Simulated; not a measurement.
**AlRh: single points about a listed cell**

A set of self-consistent runs on AlRh under moves of single atoms, random distortions, further strains and shifts, other functionals, to map its energy surface near the listed cell.

Method: DFT PBE, scalar-relativistic, plane waves, PAW.

### Step 1. The starting structure

The structure is cubic, space group Pm-3m (No. 221). Conventional cell: a = 2.977 Å, b = 2.977 Å, c = 2.977 Å, α = 90.00°, β = 90.00°, γ = 90.00°. Around Al (site symmetry m-3m) lie 8 Rh at 2.58 Å. Rh (site symmetry m-3m) has 8 Al at 2.58 Å as nearest neighbours.

Coordinates:

```cif
data_structure
_symmetry_space_group_name_H-M 'P 1'
_symmetry_Int_Tables_number 1
_cell_length_a 2.9773
_cell_length_b 2.9773
_cell_length_c 2.9773
_cell_angle_alpha 90.000
_cell_angle_beta 90.000
_cell_angle_gamma 90.000
_cell_volume 26.39
loop_
_atom_site_label
_atom_site_type_symbol
_atom_site_fract_x
_atom_site_fract_y
_atom_site_fract_z
_atom_site_occupancy
Al1 Al 0.00000 0.00000 0.00000 1
Rh1 Rh 0.50000 0.50000 0.50000 1
```

The structure comes from the Materials Project (structure only).

### Step 2. Functional and cell changed: PBEsol

Against the listed cell: strain xx, yy, zz, yz, xz, xy = -2.7, -2.7, -2.7, +0.0, +0.0, +0.0 %.

input.yaml reads:

```yaml
crystal:
  lattice:
    - [2.8954461021, 0.0, 0.0]
    - [0.0, 2.8954461021, 0.0]
    - [0.0, 0.0, 2.8954461021]
  atoms:
    - { symbol: Al, position: [0.0, 0.0, 0.0] }
    - { symbol: Rh, position: [0.5, 0.5, 0.5] }
basis:
  ecutwfc: 420
kpoints:
  mp_grid: { grid: [14, 14, 14] }
hamiltonian:
  xc: pbesol
scf:
  occupations: { method: gaussian, width: 0.1 }
output:
  forces: true
  stress: true
  eigenvalues: true
  populations: true
```

### Step 3. Another functional, on a distorted cell: LDA

input.yaml: that of step 2 with these lines changed.

```diff
@@ -2,5 +2,5 @@
   lattice:
-    - [2.8954461021, 0.0, 0.0]
-    - [0.0, 2.8954461021, 0.0]
-    - [0.0, 0.0, 2.8954461021]
+    - [3.0462474852, 0.0, 0.0]
+    - [0.0, 3.0462474852, 0.0]
+    - [0.0, 0.0, 3.0462474852]
   atoms:
@@ -13,3 +13,3 @@
 hamiltonian:
-  xc: pbesol
+  xc: lda
 scf:
```

### Step 4. One atom moved

input.yaml reads:

```yaml
crystal:
  lattice:
    - [2.97732247, 0.0, 0.0]
    - [0.0, 2.97732247, 0.0]
    - [0.0, 0.0, 2.97732247]
  atoms:
    - { symbol: Al, position: [0.0, 0.0, 0.0302285026] }
    - { symbol: Rh, position: [0.5, 0.5, 0.5] }
basis:
  ecutwfc: 420
kpoints:
  mp_grid: { grid: [12, 12, 12] }
hamiltonian:
  xc: pbe
scf:
  occupations: { method: gaussian, width: 0.1 }
output:
  forces: true
  stress: true
  eigenvalues: true
```

### Step 5. A random distortion, cell strained

input.yaml reads:

```yaml
crystal:
  lattice:
    - [3.0099539243, 0.0180425742, 0.0348644461]
    - [0.0180425742, 3.0238877934, -0.0893196741]
    - [0.0348644461, -0.0893196741, 2.9141734604]
  atoms:
    - { symbol: Al, position: [0.0265507014, 1.34349e-05, -0.0796588218] }
    - { symbol: Rh, position: [0.4734492986, 0.4999865651, 0.5796588218] }
basis:
  ecutwfc: 420
kpoints:
  mp_grid: { grid: [12, 12, 12] }
hamiltonian:
  xc: pbe
scf:
  occupations: { method: gaussian, width: 0.1 }
output:
  forces: true
  stress: true
  eigenvalues: true
```

### Step 6. A distortion of lower symmetry

input.yaml reads:

```yaml
crystal:
  lattice:
    - [3.1701338732, 0.0, 0.1786393482]
    - [0.0, 2.9648177156, 0.0]
    - [0.1786393482, 0.0, 3.1701338732]
  atoms:
    - { symbol: Al, position: [0.0237497546, 0.0, -0.0237497546] }
    - { symbol: Rh, position: [0.4762502454, 0.5, 0.5237497546] }
basis:
  ecutwfc: 420
kpoints:
  mp_grid: { grid: [12, 12, 12] }
hamiltonian:
  xc: pbe
scf:
  occupations: { method: gaussian, width: 0.1 }
output:
  forces: true
  stress: true
  eigenvalues: true
```

### Step 7. One atom moved

input.yaml reads:

```yaml
crystal:
  lattice:
    - [2.97732247, 0.0, 0.0]
    - [0.0, 2.97732247, 0.0]
    - [0.0, 0.0, 2.97732247]
  atoms:
    - { symbol: Al, position: [0.0, 0.0, 0.0] }
    - { symbol: Rh, position: [0.5565608871, 0.4790751588, 0.5455442772] }
basis:
  ecutwfc: 420
kpoints:
  mp_grid: { grid: [12, 12, 12] }
hamiltonian:
  xc: pbe
scf:
  occupations: { method: gaussian, width: 0.1 }
output:
  forces: true
  stress: true
  eigenvalues: true
```

### Step 8. A distortion that keeps the symmetry

input.yaml reads:

```yaml
crystal:
  lattice:
    - [2.8820779242, 0.0, 0.0]
    - [0.0, 2.8820779242, 0.0]
    - [0.0, 0.0, 2.8820779242]
  atoms:
    - { symbol: Al, position: [0.0, 0.0, 0.0] }
    - { symbol: Rh, position: [0.5, 0.5, 0.5] }
basis:
  ecutwfc: 420
kpoints:
  mp_grid: { grid: [14, 14, 14] }
hamiltonian:
  xc: pbe
scf:
  occupations: { method: gaussian, width: 0.1 }
output:
  forces: true
  stress: true
  eigenvalues: true
```

### Step 9. Functional and cell changed: LDA

input.yaml: that of step 8 with these lines changed.

```diff
@@ -2,5 +2,5 @@
   lattice:
-    - [2.8820779242, 0.0, 0.0]
-    - [0.0, 2.8820779242, 0.0]
-    - [0.0, 0.0, 2.8820779242]
+    - [3.118298689, 0.0, 0.0]
+    - [0.0, 3.118298689, 0.0]
+    - [0.0, 0.0, 3.118298689]
   atoms:
@@ -13,3 +13,3 @@
 hamiltonian:
-  xc: pbe
+  xc: lda
 scf:
@@ -20 +20,2 @@
   eigenvalues: true
+  populations: true
```

Before running it: what results should come out? Wanted: for each run, case; energy; pressure; largest force.

As calculated:

| step | case | energy (meV/atom) | pressure (GPa) | largest force (eV/Å) | gap on the mesh (eV) |
| --- | --- | --- | --- | --- | --- |
| 2 | functional and cell changed: PBEsol | n/a | 19.8 | 0.00 | 0.00 |
| 3 | another functional, on a distorted cell: LDA | n/a | -17.7 | 0.00 | 0.00 |
| 4 | one atom moved | +0.0 | 5.6 | 0.59 | 0.00 |
| 5 | a random distortion, cell strained | +447.5 | 22.0 | 4.00 | 0.00 |
| 6 | a distortion of lower symmetry | +180.9 | -9.4 | 1.40 | 0.00 |
| 7 | one atom moved | +74.3 | 8.8 | 1.64 | 0.00 |
| 8 | a distortion that keeps the symmetry | +114.9* | 31.2 | 0.00 | 0.00 |
| 9 | functional and cell changed: LDA | n/a | -25.8 | 0.00 | 0.00 |

Energies are counted from step 4, with the smearing taken to zero; a star marks another k mesh, which can shift energies by itself, so starred rows don't rank against the others. Other atoms or functionals have another zero of energy (n/a). A gap of 0.00 means none on the mesh at this level.

Among the distorted cells of the listed formula and level the largest force, 4.00 eV/Å, comes in step 5, shared by 2 atoms. The distorted cells of the listed formula and level show no gap on the mesh.

Wall-clock times with 2 atoms in the input: PBEsol single point, 1.7 s; LDA single point (2 runs), 1.9 s each; PBE single point (5 runs), 1.2 to 15 s each. They ran on one thread (processor not recorded). Each time covers all that its run computed. The program was a development build.
